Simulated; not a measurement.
**TiPd3: response to strain**

TiPd3 is deformed so: zz strain of -1 %. What stress and forces result, by LAPW, PAW and all-electron datasets made for the crystal?

Method: DFT LDA, scalar-relativistic.

## (1) The system as given

Symmetry: Pm-3m, No. 221, cubic system. Conventional cell: a = 3.820 Å, b = 3.820 Å, c = 3.820 Å, α = 90.00°, β = 90.00°, γ = 90.00°. Around Ti (site symmetry m-3m) lie 12 Pd at 2.70 Å. Around Pd (site symmetry 4/mmm) lie 4 Ti at 2.70 Å and 8 Pd at 2.70 Å.

As a file:

```
CELL_PARAMETERS angstrom
3.82000 0.00000 0.00000
0.00000 3.82000 0.00000
0.00000 0.00000 3.82000
ATOMIC_POSITIONS crystal
Ti 0.00000 0.00000 0.00000
Pd 0.00000 0.50000 0.50000
Pd 0.50000 0.00000 0.50000
Pd 0.50000 0.50000 0.00000
```

Atoms are numbered in the order of the input: Ti1, Pd2, Pd3, Pd4.

## (2) The deformed structure

Space group Pm-3m before, P4/mmm after.

## (3) LAPW, all electrons

Input file input.yaml:

```yaml
crystal:
  lattice:
    - [3.82, 0.0, 0.0]
    - [0.0, 3.82, 0.0]
    - [0.0, 0.0, 3.7818]
  atoms:
    - { symbol: Ti, position: [0.0, 0.0, 0.0] }
    - { symbol: Pd, position: [0.0, 0.5, 0.5] }
    - { symbol: Pd, position: [0.5, 0.0, 0.5] }
    - { symbol: Pd, position: [0.5, 0.5, 0.0] }
kpoints:
  mp_grid: { grid: [11, 11, 11] }
  band_path:
    path:
      - [0.0, 0.0, 0.0]
      - [0.0, 0.5, 0.0]
      - [0.5, 0.5, 0.0]
      - [0.0, 0.0, 0.0]
      - [0.0, 0.0, 0.5]
      - [0.0, 0.5, 0.5]
      - [0.5, 0.5, 0.5]
      - [0.0, 0.0, 0.5]
      - [0.0, 0.5, 0.0]
    npoints: 5
scf:
  occupations: { method: fermi_dirac, width: 0.05 }
hamiltonian:
  xc: lda
  pseudopotentials: { kind: all_electron, lapw: { basis_error: 0.001 } }
output:
  forces: true
  stress: true
  eigenvalues: true
```

Launch:

```bash
$ dft run input.yaml --threads 1 --pin off --max-ram 4096MiB --backend cpu --events-out ev --progress --plain --runs-dir out
```

The program printed:

```text
LAPW: plane waves up to 8.584 Å⁻¹, error target 1.0e-3 eV per atom; small_component_spin mean_spin; Ti in spheres of 1.344 Å, 12 of its electrons in bands, Dirac shells []; Pd in spheres of 1.344 Å, 28 of its electrons in bands, Dirac shells []
Engine: dft
Pseudopotentials: kind: all_electron
Pseudopotential: Ti, LAPW, valence charge 12, Koelling and Harmon's equation, gaussian nucleus
Pseudopotential: Pd, LAPW, valence charge 28, Koelling and Harmon's equation, gaussian nucleus
Functional definition: SPW92
  exchange = slater_x
  correlation = pw_c
Crystal: 4 atoms, lattice volume = 55.186 Å³
Basis set: ecut = 280.754986340437 eV, 611 PW (Γ), exchange–correlation at level 2
Bands: 58, of which v1, the nominal top of the filled ones, is band 48 counted from 1 (47 counted from 0)
Symmetry: 16 space group operations
Space group: P4/mmm (ITA 123), of the structure as read, at distance tolerance 3.8e-5 Å
k-points: 126 of 1331
Non-local potential: Ti, projectors of the file, none
Non-local potential: Pd, projectors of the file, none
Initial density: superposition of atomic densities (chi_scale 0.1, normalization cell, long waves kept (reshape's long-wave potential 0.00 eV rms))
Initial wavefunctions: plane waves of lowest kinetic energy (no species holds an atomic orbital)
Functional: x = slater, c = lda
iter 1 solved again at ethr=5.27e-2 eV; its pass at ethr=1.00e-1 eV (dr2=5.06e1 eV) is discarded
SCF iter   1: F=—  HF=-434732.690950 eV  |F-HF|=—  |Δ(HF+E_count)|=         —  Δρ=2.01e-1  dr2=5.06e1  ethr=5.27e-2  ⟨swp⟩=2.0  Hψ=45115  notcnv=0
preconditioner: auto → Kerker (q_TF=auto, 2.992 Å⁻¹)  [metal: Δε(μ)=0.003 eV  Ē_g=7.520 eV  σ=0.050 eV  W_gap=0.02  n_scr=26 (ndim 8)  ℏωp=29.1 eV  f_vac=0.000  D(μ)=4.45/eV (n_scr^D=56)]
SCF iter   2: F=—  HF=-434759.706756 eV  |F-HF|=—  |Δ(HF+E_count)|=    2.70e1  Δρ=1.40e-1  dr2=2.26e1  ethr=5.27e-2  ⟨swp⟩=3.0  Hψ=21138  notcnv=0
SCF iter   3: F=—  HF=-434729.912202 eV  |F-HF|=—  |Δ(HF+E_count)|=    2.98e1  Δρ=8.52e-2  dr2=8.57e0  ethr=2.35e-2  ⟨swp⟩=2.7  Hψ=20803  notcnv=0
SCF iter   4: F=—  HF=-434723.156343 eV  |F-HF|=—  |Δ(HF+E_count)|=    6.76e0  Δρ=3.25e-2  dr2=1.18e0  ethr=8.93e-3  ⟨swp⟩=2.4  Hψ=20533  notcnv=0
SCF iter   5: F=—  HF=-434722.636285 eV  |F-HF|=—  |Δ(HF+E_count)|=         —  Δρ=1.90e-2  dr2=4.81e-1  ethr=1.23e-3  ⟨swp⟩=2.1  Hψ=22568  notcnv=0
the basis was enlarged: its passes take 530.9 KiB over the memory plan, 1 of 1 planned eigensolver slots
SCF iter   6: F=—  HF=-434722.555422 eV  |F-HF|=—  |Δ(HF+E_count)|=   8.09e-2  Δρ=8.33e-3  dr2=9.48e-2  ethr=5.01e-4  ⟨swp⟩=2.0  Hψ=21139  notcnv=0
SCF iter   7: F=—  HF=-434722.559618 eV  |F-HF|=—  |Δ(HF+E_count)|=   4.20e-3  Δρ=8.60e-3  dr2=9.86e-2  ethr=9.87e-5  ⟨swp⟩=2.0  Hψ=21495  notcnv=0
SCF iter   8: F=—  HF=-434722.551375 eV  |F-HF|=—  |Δ(HF+E_count)|=   8.24e-3  Δρ=7.06e-3  dr2=6.75e-2  ethr=9.87e-5  ⟨swp⟩=2.0  Hψ=20050  notcnv=0
iter 9 solved again at ethr=7.54e-7 eV; its pass at ethr=7.03e-5 eV (dr2=7.24e-4 eV) is discarded
SCF iter   9: F=—  HF=-434722.535848 eV  |F-HF|=—  |Δ(HF+E_count)|=   1.55e-2  Δρ=7.28e-4  dr2=7.23e-4  ethr=7.54e-7  ⟨swp⟩=2.0  Hψ=34818  notcnv=0
SCF iter  10: F=—  HF=-434722.536630 eV  |F-HF|=—  |Δ(HF+E_count)|=   7.82e-4  Δρ=1.61e-3  dr2=3.43e-3  ethr=7.53e-7  ⟨swp⟩=2.0  Hψ=21489  notcnv=0  recentre
SCF iter  11: F=—  HF=-434722.535787 eV  |F-HF|=—  |Δ(HF+E_count)|=   8.43e-4  Δρ=5.03e-4  dr2=3.27e-4  ethr=7.53e-7  ⟨swp⟩=2.0  Hψ=21489  notcnv=0
SCF iter  12: F=—  HF=-434722.535713 eV  |F-HF|=—  |Δ(HF+E_count)|=   7.36e-5  Δρ=7.28e-5  dr2=2.85e-6  ethr=3.41e-7  ⟨swp⟩=2.0  Hψ=21489  notcnv=0
SCF iter  13: F=—  HF=-434722.535714 eV  |F-HF|=—  |Δ(HF+E_count)|=   4.76e-7  Δρ=2.66e-5  dr2=7.09e-7  ethr=2.97e-9  ⟨swp⟩=2.0  Hψ=21489  notcnv=0
SCF iter  14: F=-434722.535714 eV  HF=-434722.535714 eV  |F-HF|=2.53e-8  |Δ(HF+E_count)|=   9.94e-8  Δρ=7.99e-6  dr2=3.94e-8  ethr=7.38e-10  ⟨swp⟩=2.0  Hψ=21489  notcnv=0
SCF 1 converged in 14 iterations: F = -434722.535714 eV  dr2 = 3.94e-8
NSCF: frozen V_eff on 41 k-points
SCF converged after 14 iterations
Free energy (F): -434722.535714 eV
Harris-Foulkes:  -434722.535714 eV  (|F-HF|=2.53e-8)
Internal energy: -434722.524287 eV  (E = F + TS)
E sigma→0 (E₀):  -434722.530000 eV
Entropy (-TS):   -0.011427 eV (-2.857 meV/atom)
Fermi energy:    22.696268 eV
--- Per-component energies (eV) ---
  E_band       = -9472.382704
  E_kinetic    = 452773.971200
  E_xc         = -12479.525716
  E_electrostatic = -875016.969771  (all electrons and nuclei)
  E_smearing   = -0.011427  (= −TS)
  E_closure    = 0.000000  (closes the sum)
  E_atoms      = -434697.021055  (free atoms, spherical and without spin; not in F)
  Σ components = -434722.535714   (vs F -434722.535714, Δ=0.00e0)
  Basis errors (estimates in eV, not in F): energy 1.8e-4 per atom: plane waves 1.5e-4 (7.5e-5 summed), levels above the bands 7.6e-79, relativity 5.3e-9, radial functions 3.3e-5, core shells 2.2e-7; eigenvalues (radial functions only) 9.4e-7; not estimated: angular momenta, meshes, grids; target (lapw.basis_error) 1.0e-3; muffin-tin radii Ti 1.344 Å, Pd 1.344 Å
--- Forces (eV/Å), atoms counted from 1 ---
  atom   1  Ti     0.00000000     0.00000000     0.00000000
  atom   2  Pd    -0.00000000     0.00000000     0.00000000
  atom   3  Pd    -0.00000000     0.00000000     0.00000000
  atom   4  Pd     0.00000000    -0.00000000     0.00000000
  max |Σ_I F_I| component: 3.12e-29 eV/Å
--- Stress (GPa, compression-positive) ---
        4.272922      -0.000000      -0.000000
       -0.000000       4.272922      -0.000000
       -0.000000      -0.000000       5.907617
  P = ⅓ Tr σ = 4.8178 GPa (48.178 kbar)
--- Band table (eV; the first three rows and the last of 126) ---
  k-point 0: bands = ["-303.0811", "-303.0811", "-303.0763", "-303.0763", "-303.0460", "-303.0416", "-303.0241", "-303.0241", "-303.0233", "-303.0233", "-302.9899", "-302.9899", "-302.9889", "-302.9889", "-302.9545", "-62.4579", "-62.3926", "-62.3662", "-34.8043", "-28.4031", "-28.4031", "-28.4030", "-28.2438", "-28.2296", "-28.2296", "-28.0117", "-28.0117", "-27.9918", "-11.3500", "-11.3500", "-11.3465", "14.2264", "15.8566", "16.1085", "16.1119", "16.3803", "16.3901", "16.3901", "19.0416", "19.0416", "19.1336", "20.6942", "20.8015", "21.5667", "22.0349", "22.1169", "22.1169", "23.9124", "23.9312", "24.5966", "24.6431", "24.6431", "25.0939", "25.0939", "25.3074", "33.0896", "33.2483", "34.4985"]
  k-point 1: bands = ["-303.0811", "-303.0811", "-303.0763", "-303.0763", "-303.0460", "-303.0416", "-303.0241", "-303.0241", "-303.0233", "-303.0233", "-302.9899", "-302.9899", "-302.9889", "-302.9889", "-302.9545", "-62.4567", "-62.3926", "-62.3674", "-34.8045", "-28.3992", "-28.3992", "-28.3968", "-28.2442", "-28.2301", "-28.2301", "-28.0151", "-28.0151", "-27.9984", "-11.3506", "-11.3506", "-11.3497", "14.3357", "15.9228", "16.1589", "16.1938", "16.4204", "16.4530", "16.4530", "19.0739", "19.0746", "19.0746", "20.7077", "20.7278", "21.4939", "21.8352", "21.8352", "22.0351", "23.7878", "23.8586", "24.1520", "24.1520", "24.5911", "24.9370", "25.8298", "25.8298", "33.0371", "33.5047", "34.7577"]
  k-point 2: bands = ["-303.0811", "-303.0811", "-303.0763", "-303.0763", "-303.0460", "-303.0416", "-303.0241", "-303.0241", "-303.0233", "-303.0233", "-302.9899", "-302.9899", "-302.9889", "-302.9889", "-302.9545", "-62.4535", "-62.3925", "-62.3706", "-34.8049", "-28.3883", "-28.3883", "-28.3789", "-28.2453", "-28.2316", "-28.2316", "-28.0246", "-28.0246", "-28.0173", "-11.3582", "-11.3521", "-11.3521", "14.6547", "16.1115", "16.2992", "16.4301", "16.5374", "16.6399", "16.6399", "18.9049", "19.1630", "19.1630", "20.5182", "20.7419", "21.1781", "21.1781", "21.2801", "22.0358", "23.1970", "23.6367", "23.6367", "23.7151", "24.2717", "24.5768", "26.9304", "26.9304", "32.8817", "33.7353", "34.4433"]
  k-point 125: bands = ["-303.0811", "-303.0811", "-303.0763", "-303.0763", "-303.0460", "-303.0416", "-303.0241", "-303.0241", "-303.0233", "-303.0233", "-302.9899", "-302.9899", "-302.9889", "-302.9889", "-302.9545", "-62.4166", "-62.4156", "-62.3835", "-34.8016", "-28.4272", "-28.4193", "-28.4155", "-28.4136", "-28.1328", "-28.1053", "-28.1047", "-27.9865", "-27.9555", "-11.3657", "-11.3649", "-11.3641", "16.1321", "16.2413", "16.2880", "16.2898", "18.3375", "18.3814", "18.4409", "19.0676", "19.1553", "19.2040", "19.4623", "19.5734", "21.3243", "21.3467", "21.6818", "22.1450", "22.4841", "22.8318", "22.8440", "23.7056", "23.7199", "24.1575", "24.2803", "24.3097", "29.9679", "29.9775", "30.2194"]
```

Wall time 4.6 min (1 thread of Arm Neoverse V1, shared host); peak memory 1.2 GiB.

Read from it: pressure 4.82 GPa; no gap.

## (4) Frozen-core PAW

Input file input.yaml:

```yaml
crystal:
  lattice:
    - [3.82, 0.0, 0.0]
    - [0.0, 3.82, 0.0]
    - [0.0, 0.0, 3.7818]
  atoms:
    - { symbol: Ti, position: [0.0, 0.0, 0.0] }
    - { symbol: Pd, position: [0.0, 0.5, 0.5] }
    - { symbol: Pd, position: [0.5, 0.0, 0.5] }
    - { symbol: Pd, position: [0.5, 0.5, 0.0] }
kpoints:
  mp_grid: { grid: [11, 11, 11] }
scf:
  occupations: { method: fermi_dirac, width: 0.05 }
hamiltonian:
  xc: lda
  pseudopotentials: { kind: paw }
output:
  forces: true
  stress: true
  eigenvalues: true
  efg: { contact_densities: true }
```

Launch:

```bash
$ dft run input.yaml --threads 1 --pin off --max-ram 4096MiB --backend cpu --events-out ev --progress --plain --runs-dir out
```

The program printed:

```text
Pd: output.efg is read without spin–orbit coupling, which moves field gradients at and beside such atoms by some per cent and up to a factor of two; PAW files take it under magnetization.noncollinear and magnetization.spin_orbit
[... 1 set-up line as earlier in the session ...]
Pseudopotentials: kind: paw
Pseudopotential: Ti, paw, valence charge 12, recommended cutoff 420 eV (normal)
Pseudopotential: Pd, paw, valence charge 18, recommended cutoff 420 eV (normal)
[... 3 set-up lines as earlier in the session ...]
Crystal: 4 atoms, lattice volume = 55.186 Å³
Basis set: ecut = 420 eV, 1045 PW (Γ)
Bands: 40, of which v1, the nominal top of the filled ones, is band 33 counted from 1 (32 counted from 0)
[... 2 set-up lines as earlier in the session ...]
k-points: 126 of 1331
Non-local potential: Ti, projectors of the file, l = 0: 3, l = 1: 2, l = 2: 3, l = 3: 1
Non-local potential: Pd, projectors of the file, l = 0: 2, l = 1: 2, l = 2: 2, l = 3: 1
PAW form: soft (Blöchl's): semilocal exchange-correlation on the pseudo side does not see the compensation charge
PAW frozen core: Ti, regenerated for the run's functional, and the local potential with it (the file was generated under x = pbe(κ = 0.804, μ = 0.2195149727645171), c = pbe(β = 0.06672455060314922))
PAW frozen core: Pd, regenerated for the run's functional, and the local potential with it (the file was generated under x = pbe(κ = 0.804, μ = 0.2195149727645171), c = pbe(β = 0.06672455060314922))
PAW one-centre angular grid: Ti, 590 points (default); XC on 64 Gauss nodes
PAW one-centre angular grid: Pd, 590 points (default); XC on 64 Gauss nodes
Initial density: superposition of atomic densities (neutral atoms: chi_scale 0, normalization atom), corrected by the library's trained network
Initial wavefunctions: pseudopotential atomic-orbital guess
[... 1 set-up line as earlier in the session ...]
SCF iter   1: F=—  HF=-22986.871332 eV  |F-HF|=—  |Δ(HF+E_count)|=         —  Δρ=1.43e-2  dr2=1.12e-1  ethr=1.77e-3  ⟨swp⟩=5.8  Hψ=18212  notcnv=0
preconditioner: auto → Kerker (q_TF=auto, 2.811 Å⁻¹)  [metal: Δε(μ)=0.007 eV  Ē_g=5.820 eV  σ=0.050 eV  W_gap=0.03  n_scr=18 (ndim 8)  ℏωp=29.1 eV  f_vac=0.000  D(μ)=1.21/eV (n_scr^D=6)]
SCF iter   2: F=—  HF=-22986.852922 eV  |F-HF|=—  |Δ(HF+E_count)|=   1.84e-2  Δρ=5.75e-3  dr2=1.73e-2  ethr=1.69e-4  ⟨swp⟩=2.0  Hψ=6749  notcnv=0  defer=5
SCF iter   3: F=—  HF=-22986.849460 eV  |F-HF|=—  |Δ(HF+E_count)|=   3.46e-3  Δρ=1.22e-3  dr2=8.63e-4  ethr=2.61e-5  ⟨swp⟩=2.4  Hψ=6433  notcnv=0  defer=5
SCF iter   4: F=—  HF=-22986.849318 eV  |F-HF|=—  |Δ(HF+E_count)|=   1.41e-4  Δρ=2.43e-4  dr2=3.71e-5  ethr=1.31e-6  ⟨swp⟩=1.2  Hψ=5071  notcnv=0  defer=5
SCF iter   5: F=—  HF=-22986.849313 eV  |F-HF|=—  |Δ(HF+E_count)|=   4.98e-6  Δρ=6.10e-5  dr2=2.09e-6  ethr=5.62e-8  ⟨swp⟩=2.1  Hψ=6914  notcnv=0  defer=5
SCF iter   6: F=-22986.849313 eV  HF=-22986.849313 eV  |F-HF|=3.71e-8  |Δ(HF+E_count)|=   2.11e-7  Δρ=7.18e-6  dr2=4.72e-8  ethr=1.52e-10  ⟨swp⟩=3.2  Hψ=20193  notcnv=0
SCF 1 converged in 6 iterations: F = -22986.849313 eV  dr2 = 4.72e-8
SCF converged after 6 iterations
Free energy (F): -22986.849313 eV
Harris-Foulkes:  -22986.849313 eV  (|F-HF|=3.71e-8)
Internal energy: -22986.837860 eV  (E = F + TS)
E sigma→0 (E₀):  -22986.843586 eV
Entropy (-TS):   -0.011453 eV (-2.863 meV/atom)
Fermi energy:    21.206903 eV
--- Per-component energies (eV) ---
  E_band       = -480.278677
  E_kinetic    = 1821.218274
  E_local      = -5866.279745  (includes V_loc(G=0)·N_el)
  E_nonlocal   = 675.171153
  E_hartree    = 2409.119552
  E_xc         = -605.728359
  E_vxc        = -763.499687  (∫ρ·V_xc dr)
  E_paw        = -11865.523165  (= ΣΔE_a)
  E_vpaw       = -1165.118168  (= ΣTr[D̂ρ^β])
  E_aug_tail   = 0.000755  (compensation charges beyond the density's cutoff)
  E_ewald      = -9557.184476
  E_core_change = 2.368152  (= ΣΔE_core)
  E_smearing   = -0.011453  (= −TS)
  E_closure    = 0.000000  (closes the sum)
  Σ components = -22986.849313   (vs F -22986.849313, Δ=0.00e0)
--- Forces (eV/Å), atoms counted from 1 ---
  atom   1  Ti     0.00000000    -0.00000000     0.00000000
  atom   2  Pd    -0.00000000    -0.00000000    -0.00000000
  atom   3  Pd    -0.00000000    -0.00000000    -0.00000000
  atom   4  Pd     0.00000000    -0.00000000     0.00000000
  max |Σ_I F_I| component: 2.34e-28 eV/Å
--- Stress (GPa, compression-positive) ---
        4.256773      -0.000000      -0.000000
       -0.000000       4.256773      -0.000000
       -0.000000      -0.000000       5.888973
  P = ⅓ Tr σ = 4.8008 GPa (48.008 kbar)
--- PAW observables at the nuclei: V_zz in 10²¹ V/m², potentials from the cell's mean, atoms counted from 1 ---
  atom   1  Ti V_zz =    -0.050671   η = 0.0000   by run symmetry: allowed
            electrostatic potential = -2538.895126 V   contact ρ = 56426.588750 e/Å³
  atom   2  Pd V_zz =    -8.288519   η = 0.0657   by run symmetry: allowed
            electrostatic potential = -7256.049343 V   contact ρ = 862121.449959 e/Å³
  atom   3  Pd V_zz =    -8.288519   η = 0.0657   by run symmetry: allowed
            electrostatic potential = -7256.049343 V   contact ρ = 862121.449959 e/Å³
  atom   4  Pd V_zz =    -8.228552   η = 0.0000   by run symmetry: allowed
            electrostatic potential = -7256.084214 V   contact ρ = 862121.014034 e/Å³
--- Band table (eV; the first three rows and the last of 126) ---
  k-point 0: bands = ["-63.9785", "-63.9132", "-63.8869", "-36.3034", "-29.9099", "-29.9098", "-29.9098", "-29.7535", "-29.7393", "-29.7393", "-29.5159", "-29.5159", "-29.4956", "-12.8451", "-12.8451", "-12.8415", "12.7421", "14.3801", "14.6270", "14.6305", "14.9006", "14.9105", "14.9105", "17.5538", "17.5538", "17.6456", "19.2071", "19.3143", "20.0739", "20.5457", "20.6277", "20.6277", "22.4216", "22.4403", "23.1050", "23.1515", "23.1515", "23.6076", "23.6076", "23.8211"]
  k-point 1: bands = ["-63.9773", "-63.9132", "-63.8880", "-36.3036", "-29.9060", "-29.9060", "-29.9038", "-29.7539", "-29.7398", "-29.7398", "-29.5193", "-29.5193", "-29.5022", "-12.8456", "-12.8456", "-12.8447", "12.8515", "14.4461", "14.6773", "14.7121", "14.9406", "14.9731", "14.9731", "17.5861", "17.5867", "17.5867", "19.2206", "19.2407", "20.0013", "20.3465", "20.3465", "20.5460", "22.2973", "22.3678", "22.6617", "22.6617", "23.0995", "23.4498", "24.3420", "24.3420"]
  k-point 2: bands = ["-63.9741", "-63.9132", "-63.8912", "-36.3041", "-29.8952", "-29.8952", "-29.8863", "-29.7550", "-29.7413", "-29.7413", "-29.5287", "-29.5287", "-29.5207", "-12.8533", "-12.8471", "-12.8471", "13.1708", "14.6342", "14.8173", "14.9478", "15.0574", "15.1595", "15.1595", "17.4174", "17.6750", "17.6750", "19.0314", "19.2549", "19.6902", "19.6902", "19.7877", "20.5466", "21.7084", "22.1465", "22.1465", "22.2243", "22.7827", "23.0852", "25.4426", "25.4426"]
  k-point 125: bands = ["-63.9372", "-63.9363", "-63.9040", "-36.3007", "-29.9362", "-29.9258", "-29.9245", "-29.9167", "-29.6431", "-29.6154", "-29.6148", "-29.4883", "-29.4572", "-12.8607", "-12.8599", "-12.8591", "14.6493", "14.7623", "14.8089", "14.8106", "16.8517", "16.8953", "16.9547", "17.5836", "17.6711", "17.7198", "17.9724", "18.0834", "19.8346", "19.8570", "20.1913", "20.6599", "20.9958", "21.3426", "21.3548", "22.2156", "22.2300", "22.6689", "22.7891", "22.8184"]
```

It took 16 s on 1 thread of Arm Neoverse V1, shared host; peak memory 0.5 GiB.

Read from it: pressure 4.80 GPa; no gap; Vzz Ti1 -0.05 (η = 0.00), Pd2 -8.29 (η = 0.07), Pd4 -8.23 (η = 0.00) (10²¹ V/m²).

(Part 1 of 2 ends here.)
